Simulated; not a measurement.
# C₄H₁₄Al₂Cl₂N₂: a spread of methods and bases

How do the results and run time of C₄H₁₄Al₂Cl₂N₂ respond when the settings are drawn wide?

Method: the settings change from run to run; program: unnamed code, Gaussian basis.

## 1. The geometry

An earlier PBE0-D4 in a triple-zeta def2 set relaxation fixed the geometry.

SMILES `C[CH2][Al@-]1([Cl])[NH2+][Al@-]([Cl])([CH2]C)[NH2+]1`, 24 atoms, charge 0, spin multiplicity 1.

Atoms are counted from 1 here; the program's logs count them from 0.

Bond lengths: C1–C2 1.531 Å, C1–H11 1.093 Å, C1–H12 1.094 Å, C1–H13 1.095 Å, C2–Al3 1.953 Å, C2–H14 1.097 Å, C2–H15 1.099 Å, Al3–Cl4 2.129 Å, Al3–N5 1.943 Å, Al3–N10 1.947 Å, N5–Al6 1.947 Å, N5–H16 1.014 Å, N5–H17 1.015 Å, Al6–Cl7 2.129 Å, Al6–C8 1.953 Å, Al6–N10 1.943 Å, C8–C9 1.531 Å, C8–H18 1.099 Å and more. Angles: C2–C1–H11 111.4°, C2–C1–H12 112.4°, C2–C1–H13 111.9°, H11–C1–H12 107.3°, H11–C1–H13 106.8°, H12–C1–H13 106.8°, C1–C2–Al3 114.3°, C1–C2–H14 109.5°, C1–C2–H15 109.8°, Al3–C2–H14 108.8°, Al3–C2–H15 108.9°, H14–C2–H15 105.1°, C2–Al3–Cl4 120.8°, C2–Al3–N5 113.7°, C2–Al3–N10 112.8°, Cl4–Al3–N5 108.7°, Cl4–Al3–N10 108.0°, N5–Al3–N10 87.9° and more.

As a file:

```
C    -1.12792   -2.59755    2.22541
C    -0.01449   -1.61650    1.85041
Al   -0.62300    0.21641    1.56239
Cl   -1.60498    1.29606    3.11192
N     0.72089    1.36665    0.75756
Al   -0.23070    1.39187   -0.94058
Cl   -0.88063    3.38633   -1.30213
C     0.67764    0.36748   -2.33281
C     1.97239    1.00651   -2.84084
N    -1.66789    0.41740   -0.06782
H    -1.63500   -2.29262    3.14463
H    -0.75302   -3.61334    2.38285
H    -1.89561   -2.66009    1.44731
H     0.75281   -1.61522    2.63446
H     0.50148   -1.96721    0.94564
H     1.66130    0.98956    0.72767
H     0.78361    2.28009    1.19613
H     0.88505   -0.64311   -1.95398
H    -0.01344    0.22161   -3.17222
H     2.70744    1.13159   -2.03911
H     2.45358    0.40962   -3.62145
H     1.78938    2.00009   -3.25843
H    -1.94949   -0.44635   -0.51737
H    -2.50937    0.97070    0.06034
```

## 2. B97M-V/6-31++G**

in.yaml

```yaml
crystal:
  periodic: [false, false, false]
  atoms:
    - {symbol: C, position_ang: [-1.127916, -2.597553, 2.225413]}
    - {symbol: C, position_ang: [-0.014491, -1.616497, 1.850408]}
    - {symbol: Al, position_ang: [-0.622996, 0.216415, 1.562394]}
    - {symbol: Cl, position_ang: [-1.604981, 1.296058, 3.111918]}
    - {symbol: N, position_ang: [0.720893, 1.366645, 0.757556]}
    - {symbol: Al, position_ang: [-0.230704, 1.391875, -0.940577]}
    - {symbol: Cl, position_ang: [-0.880633, 3.386326, -1.302130]}
    - {symbol: C, position_ang: [0.677641, 0.367479, -2.332806]}
    - {symbol: C, position_ang: [1.972390, 1.006510, -2.840839]}
    - {symbol: N, position_ang: [-1.667895, 0.417402, -0.067820]}
    - {symbol: H, position_ang: [-1.635002, -2.292615, 3.144630]}
    - {symbol: H, position_ang: [-0.753017, -3.613343, 2.382854]}
    - {symbol: H, position_ang: [-1.895607, -2.660092, 1.447306]}
    - {symbol: H, position_ang: [0.752810, -1.615221, 2.634457]}
    - {symbol: H, position_ang: [0.501475, -1.967212, 0.945645]}
    - {symbol: H, position_ang: [1.661303, 0.989561, 0.727669]}
    - {symbol: H, position_ang: [0.783608, 2.280092, 1.196128]}
    - {symbol: H, position_ang: [0.885046, -0.643107, -1.953976]}
    - {symbol: H, position_ang: [-0.013441, 0.221612, -3.172217]}
    - {symbol: H, position_ang: [2.707438, 1.131592, -2.039111]}
    - {symbol: H, position_ang: [2.453576, 0.409619, -3.621447]}
    - {symbol: H, position_ang: [1.789378, 2.000094, -3.258430]}
    - {symbol: H, position_ang: [-1.949489, -0.446352, -0.517366]}
    - {symbol: H, position_ang: [-2.509374, 0.970703, 0.060342]}
basis:
  gaussian: {orbitals: "6-31++G**"}
hamiltonian: {xc: {name: B97M-V}}
output: {forces: true}
```

On the command line:

```bash
$ dft run in.yaml --threads 4 --pin off --events-out ev --progress --plain --max-ram 66560MiB --backend cpu
```

The log of the run (excerpt; [...] marks lines left out):

```text
Functional definition: B97M-V
  name "B97M-V"
  cite "Mardirossian & Head-Gordon, J. Chem. Phys. 142, 074111 (2015) doi:10.1063/1.4907719"
  cite "Becke, J. Chem. Phys. 107, 8554 (1997) doi:10.1063/1.475007"
  cite "Vydrov & Van Voorhis, J. Chem. Phys. 133, 244103 (2010) doi:10.1063/1.3521275"
  # Of w^i u^j: cxij and so on, Table III.
[...]
  gx(w, u) = cx00 + cx01*u + cx02*u^2 + (cx10 + cx11*u)*w
  gss(w, u) = css00 + css02*u^2 + css10*w + (css32*w^3 + css42*w^4)*u^2
  gos(w, u) = cos00 + cos01*u + cos03*u^3 + cos10*w + cos32*w^3*u^2
[...]
      + integral(e_c_pw_mod_opposite_spin*gos(b97_w_opposite, b97_u_opposite)) + vv10(b, c)
2986 factors; their error is unknown
[...]
mean field -45594.23626359 eV, -1675.5572778036 hartree, gradient 7.8e-6 eV, S^2 0.000000; 0 other end points of the search recorded, 0 dependent functions left out
[...]
reference -45594.23647806 eV, -1675.5572856851 hartree; 56, 56 occupied and 234, 234 virtual orbitals, 2986 factors
Total energy: -45594.23647806 eV, -1675.5572856851 hartree
Atom 0 at    -1.127916    -2.597553     2.225413 Å, force    -0.005232    -0.060154     0.026343 eV/Å
Atom 1 at    -0.014491    -1.616497     1.850408 Å, force    -0.007722     0.118362    -0.009155 eV/Å
Atom 2 at    -0.622996     0.216415     1.562394 Å, force     0.008158    -0.193139     0.225909 eV/Å
Atom 3 at    -1.604981     1.296058     3.111918 Å, force    -0.032918     0.039041     0.041025 eV/Å
[...]
Atom 8 at     1.972390     1.006510    -2.840839 Å, force     0.040067    -0.005805    -0.051772 eV/Å
Atom 9 at    -1.667895     0.417402    -0.067820 Å, force    -0.019319     0.026919     0.012734 eV/Å
Atom 10 at    -1.635002    -2.292615     3.144630 Å, force     0.022934    -0.030445    -0.047703 eV/Å
Atom 11 at    -0.753017    -3.613343     2.382854 Å, force    -0.053134     0.037028    -0.000167 eV/Å
Atom 12 at    -1.895607    -2.660092     1.447306 Å, force     0.029122    -0.008675     0.034185 eV/Å
Atom 13 at     0.752810    -1.615221     2.634457 Å, force    -0.001299    -0.038769    -0.029922 eV/Å
Atom 14 at     0.501475    -1.967212     0.945645 Å, force     0.013500    -0.026220     0.027063 eV/Å
Atom 15 at     1.661303     0.989561     0.727669 Å, force    -0.000845     0.062624     0.027379 eV/Å
Atom 16 at     0.783608     2.280092     1.196128 Å, force     0.077549    -0.028459    -0.002295 eV/Å
Atom 17 at     0.885046    -0.643107    -1.953976 Å, force     0.003490    -0.005897    -0.039394 eV/Å
Atom 18 at    -0.013441     0.221612    -3.172217 Å, force     0.038080    -0.030619     0.003014 eV/Å
Atom 19 at     2.707438     1.131592    -2.039111 Å, force    -0.021032    -0.006627    -0.040105 eV/Å
Atom 20 at     2.453576     0.409619    -3.621447 Å, force     0.004766     0.054089     0.035367 eV/Å
Atom 21 at     1.789378     2.000094    -3.258430 Å, force     0.022450    -0.054906     0.014776 eV/Å
Atom 22 at    -1.949489    -0.446352    -0.517366 Å, force    -0.053897     0.040294     0.012320 eV/Å
Atom 23 at    -2.509374     0.970703     0.060342 Å, force    -0.025300    -0.069965    -0.035699 eV/Å
Dipole moment:     0.310878    -0.585634    -0.226292 e Å
```

Wall time 31 s (4 threads, shared host).

Largest force 0.297 eV/Å, dipole 3.37 D.

## 3. PBEsol/x2c-TZVPPall

Options: D3(BJ) with three-body dispersion.

Changes to in.yaml since step 2:

```diff
@@ -28,4 +28,4 @@
 basis:
-  gaussian: {orbitals: "6-31++G**"}
-hamiltonian: {xc: {name: B97M-V}}
+  gaussian: {orbitals: x2c-TZVPPall}
+hamiltonian: {xc: {name: PBEsol}, dispersion: d3bjatm}
 output: {forces: true}
```

On the command line:

```bash
$ dft run in.yaml --threads 4 --pin off --events-out ev --progress --plain --max-ram 66560MiB --backend cuda --devices 0, --max-vram 37GiB
```

The log of the run (excerpt; [...] marks lines left out):

```text
Functional definition: PBEsol
  name "PBEsol"
  cite "Perdew et al., Phys. Rev. Lett. 100, 136406 (2008) doi:10.1103/PhysRevLett.100.136406"
  cite "Perdew, Burke & Ernzerhof, Phys. Rev. Lett. 77, 3865 (1996) doi:10.1103/PhysRevLett.77.3865"
  parent pbesol
[...]
2984 factors; their error is unknown
[...]
mean field -45590.90113672 eV, -1675.4347141519 hartree, gradient 1.9e-5 eV, S^2 0.000000; 0 other end points of the search recorded, 0 dependent functions left out
[...]
reference -45590.90120431 eV, -1675.4347166355 hartree; 56, 56 occupied and 494, 494 virtual orbitals, 2984 factors
Total energy: -45591.25910214 eV, -1675.4478691381 hartree
Relativity: scalar
Atom 0 at    -1.127916    -2.597553     2.225413 Å, force     0.187264     0.188885    -0.075156 eV/Å
Atom 1 at    -0.014491    -1.616497     1.850408 Å, force    -0.257818     0.047538     0.021956 eV/Å
[...]
Atom 14 at     0.501475    -1.967212     0.945645 Å, force     0.143595    -0.077922    -0.236029 eV/Å
Atom 15 at     1.661303     0.989561     0.727669 Å, force     0.414839    -0.161843    -0.011970 eV/Å
Atom 16 at     0.783608     2.280092     1.196128 Å, force     0.022280     0.405181     0.192697 eV/Å
Atom 17 at     0.885046    -0.643107    -1.953976 Å, force     0.038583    -0.264984     0.103627 eV/Å
Atom 18 at    -0.013441     0.221612    -3.172217 Å, force    -0.194665    -0.042319    -0.210649 eV/Å
Atom 19 at     2.707438     1.131592    -2.039111 Å, force     0.201146     0.041883     0.210272 eV/Å
Atom 20 at     2.453576     0.409619    -3.621447 Å, force     0.137723    -0.162580    -0.217106 eV/Å
Atom 21 at     1.789378     2.000094    -3.258430 Å, force    -0.043366     0.275227    -0.110476 eV/Å
Atom 22 at    -1.949489    -0.446352    -0.517366 Å, force    -0.127989    -0.378586    -0.196895 eV/Å
Atom 23 at    -2.509374     0.970703     0.060342 Å, force    -0.369456     0.248657     0.059963 eV/Å
Dipole moment:     0.277217    -0.522224    -0.201793 e Å
```

Wall time 12 s (1 × H100 (card shared with other runs) with 4 threads, shared host).

Largest force 0.449 eV/Å, dipole 3.00 D.

## 4. B3LYP/pcseg-2

Set apart from the defaults: atoms shaken by 0.03 Å, finite nuclei, high accuracy.

in.yaml

```yaml
crystal:
  periodic: [false, false, false]
  atoms:
    - {symbol: C, position_ang: [-1.152935, -2.614000, 2.238800]}
    - {symbol: C, position_ang: [0.033816, -1.626071, 1.850400]}
    - {symbol: Al, position_ang: [-0.626760, 0.233328, 1.573033]}
    - {symbol: Cl, position_ang: [-1.612103, 1.272286, 3.121548]}
    - {symbol: N, position_ang: [0.735100, 1.322452, 0.744943]}
    - {symbol: Al, position_ang: [-0.248992, 1.356427, -0.941953]}
    - {symbol: Cl, position_ang: [-0.903344, 3.430802, -1.328562]}
    - {symbol: C, position_ang: [0.705649, 0.391655, -2.329542]}
    - {symbol: C, position_ang: [1.966538, 1.008658, -2.846318]}
    - {symbol: N, position_ang: [-1.715085, 0.430524, -0.136845]}
    - {symbol: H, position_ang: [-1.620161, -2.329584, 3.155701]}
    - {symbol: H, position_ang: [-0.699445, -3.609341, 2.401285]}
    - {symbol: H, position_ang: [-1.897384, -2.682241, 1.431233]}
    - {symbol: H, position_ang: [0.752119, -1.565685, 2.641429]}
    - {symbol: H, position_ang: [0.533493, -1.921716, 0.930613]}
    - {symbol: H, position_ang: [1.673538, 0.957705, 0.708053]}
    - {symbol: H, position_ang: [0.782874, 2.256200, 1.216296]}
    - {symbol: H, position_ang: [0.825464, -0.620664, -2.002456]}
    - {symbol: H, position_ang: [-0.044699, 0.242180, -3.172861]}
    - {symbol: H, position_ang: [2.706611, 1.181001, -2.013341]}
    - {symbol: H, position_ang: [2.499389, 0.405350, -3.615296]}
    - {symbol: H, position_ang: [1.715416, 2.025701, -3.266958]}
    - {symbol: H, position_ang: [-1.947260, -0.477802, -0.517551]}
    - {symbol: H, position_ang: [-2.495877, 1.002629, 0.077159]}
basis:
  gaussian: {orbitals: pcseg-2, nuclear_model: gaussian}
hamiltonian: {xc: {name: B3LYP}}
accuracy: high
output: {forces: true}
```

Launched as before.

The log of the run (excerpt; [...] marks lines left out):

```text
Functional definition: B3LYP
  name "B3LYP"
  cite "Stephens, Devlin, Chabalowski & Frisch, J. Phys. Chem. 98, 11623 (1994) doi:10.1021/j100096a001"
  cite "Becke, Phys. Rev. A 38, 3098 (1988) doi:10.1103/PhysRevA.38.3098"
  cite "Lee, Yang & Parr, Phys. Rev. B 37, 785 (1988) doi:10.1103/PhysRevB.37.785"
  cite "Vosko, Wilk & Nusair, Can. J. Phys. 58, 1200 (1980) doi:10.1139/p80-159"
[...]
9624 factors; integrals over basis functions are off by at most 1.3e-7 eV
[...]
mean field -45611.79489338 eV, -1676.2025455466 hartree, gradient 5.5e-8 eV, S^2 0.000000; 0 other end points of the search recorded, 0 dependent functions left out
[...]
reference -45611.79496158 eV, -1676.2025480529 hartree; 56, 56 occupied and 456, 456 virtual orbitals, 9624 factors
Total energy: -45611.79496158 eV, -1676.2025480529 hartree
[...]
Atom 14 at     0.533493    -1.921716     0.930613 Å, force     0.124670    -0.347659    -0.014893 eV/Å
Atom 15 at     1.673538     0.957705     0.708053 Å, force     0.216387    -0.077308     0.027548 eV/Å
Atom 16 at     0.782874     2.256200     1.216296 Å, force     0.099241    -1.015531    -0.628441 eV/Å
Atom 17 at     0.825464    -0.620664    -2.002456 Å, force     0.450323    -0.845841     0.402585 eV/Å
Atom 18 at    -0.044699     0.242180    -3.172861 Å, force     0.752869     0.353211     0.658459 eV/Å
Atom 19 at     2.706611     1.181001    -2.013341 Å, force    -0.557702    -0.098463    -0.773337 eV/Å
Atom 20 at     2.499389     0.405350    -3.615296 Å, force    -0.397110     0.427599     0.360061 eV/Å
Atom 21 at     1.715416     2.025701    -3.266958 Å, force     0.559402    -0.997221     0.233725 eV/Å
Atom 22 at    -1.947260    -0.477802    -0.517551 Å, force    -0.497838     0.208917    -0.039417 eV/Å
Atom 23 at    -2.495877     1.002629     0.077159 Å, force    -1.150291     0.215717    -0.145631 eV/Å
Dipole moment:     0.295355    -0.660617    -0.064100 e Å
```

Wall time 28 s (1 × H100 (card shared with other runs) with 4 threads, shared host); peak host memory 2.5 GiB.

Largest force 2.246 eV/Å, dipole 3.49 D.

## 5. RPA/x2c-TZVPPall

Options: atoms shaken by 0.03 Å, correlated electrons set to outside_noble_gas.

in.yaml

```yaml
crystal:
  periodic: [false, false, false]
  atoms:
    - {symbol: C, position_ang: [-1.121357, -2.603782, 2.243067]}
    - {symbol: C, position_ang: [-0.031430, -1.571516, 1.812137]}
    - {symbol: Al, position_ang: [-0.581421, 0.220917, 1.543000]}
    - {symbol: Cl, position_ang: [-1.534931, 1.330392, 3.156697]}
    - {symbol: N, position_ang: [0.689325, 1.340974, 0.729219]}
    - {symbol: Al, position_ang: [-0.265437, 1.375361, -0.926833]}
    - {symbol: Cl, position_ang: [-0.869995, 3.382093, -1.296150]}
    - {symbol: C, position_ang: [0.683084, 0.359145, -2.305807]}
    - {symbol: C, position_ang: [1.960573, 0.987396, -2.829395]}
    - {symbol: N, position_ang: [-1.673641, 0.380364, -0.049261]}
    - {symbol: H, position_ang: [-1.583944, -2.252523, 3.113411]}
    - {symbol: H, position_ang: [-0.750714, -3.651510, 2.393648]}
    - {symbol: H, position_ang: [-1.920716, -2.680070, 1.462788]}
    - {symbol: H, position_ang: [0.699231, -1.557751, 2.620624]}
    - {symbol: H, position_ang: [0.447256, -1.900651, 0.919495]}
    - {symbol: H, position_ang: [1.716834, 0.973092, 0.730186]}
    - {symbol: H, position_ang: [0.793212, 2.305574, 1.202635]}
    - {symbol: H, position_ang: [0.878445, -0.639170, -1.964443]}
    - {symbol: H, position_ang: [0.011199, 0.207075, -3.147024]}
    - {symbol: H, position_ang: [2.715623, 1.116971, -2.057318]}
    - {symbol: H, position_ang: [2.485059, 0.391068, -3.618632]}
    - {symbol: H, position_ang: [1.757981, 1.967626, -3.320112]}
    - {symbol: H, position_ang: [-1.982474, -0.482871, -0.511895]}
    - {symbol: H, position_ang: [-2.533291, 0.903324, 0.082505]}
basis:
  gaussian: {orbitals: x2c-TZVPPall}
hamiltonian: {xc: {name: PBE0}}
correlation: {method: rpa, electrons: outside_noble_gas}
```

Same command.

The log of the run (excerpt; [...] marks lines left out):

```text
Functional definition: PBE0
  name "PBE0"
  cite "Adamo & Barone, J. Chem. Phys. 110, 6158 (1999) doi:10.1063/1.478522"
  cite "Perdew, Burke & Ernzerhof, Phys. Rev. Lett. 77, 3865 (1996) doi:10.1103/PhysRevLett.77.3865"
  parent pbe
[...]
3187 factors; integrals over basis functions are off by at most 1.1e-3 eV
[...]
mean field -45689.79034953 eV, -1679.0688256930 hartree, gradient 9.7e-6 eV, S^2 0.000000; 0 other end points of the search recorded, 0 dependent functions left out
26 core orbitals not correlated: weight in the atoms' cores, before any rotation towards them, 1.000 or more for the frozen orbitals, at most 0.000 for the correlated occupied ones
reference -45594.88535897 eV, -1675.5811316190 hartree; 30, 30 occupied and 494, 494 virtual orbitals, 3187 factors
Total energy: -45664.24077989 eV, -1678.1298963270 hartree
Relativity: scalar
```

It took 12 s on 1 × H100 (card shared with other runs) with 4 threads, shared host; peak host memory 3 GiB.

(Part 1 of 2 ends here.)

Hardware used for the timed runs behind this: 4 threads (processor not recorded), plus one NVIDIA H100 GPU for 3 of the runs. Some GPUs were shared, and the program was a development build.
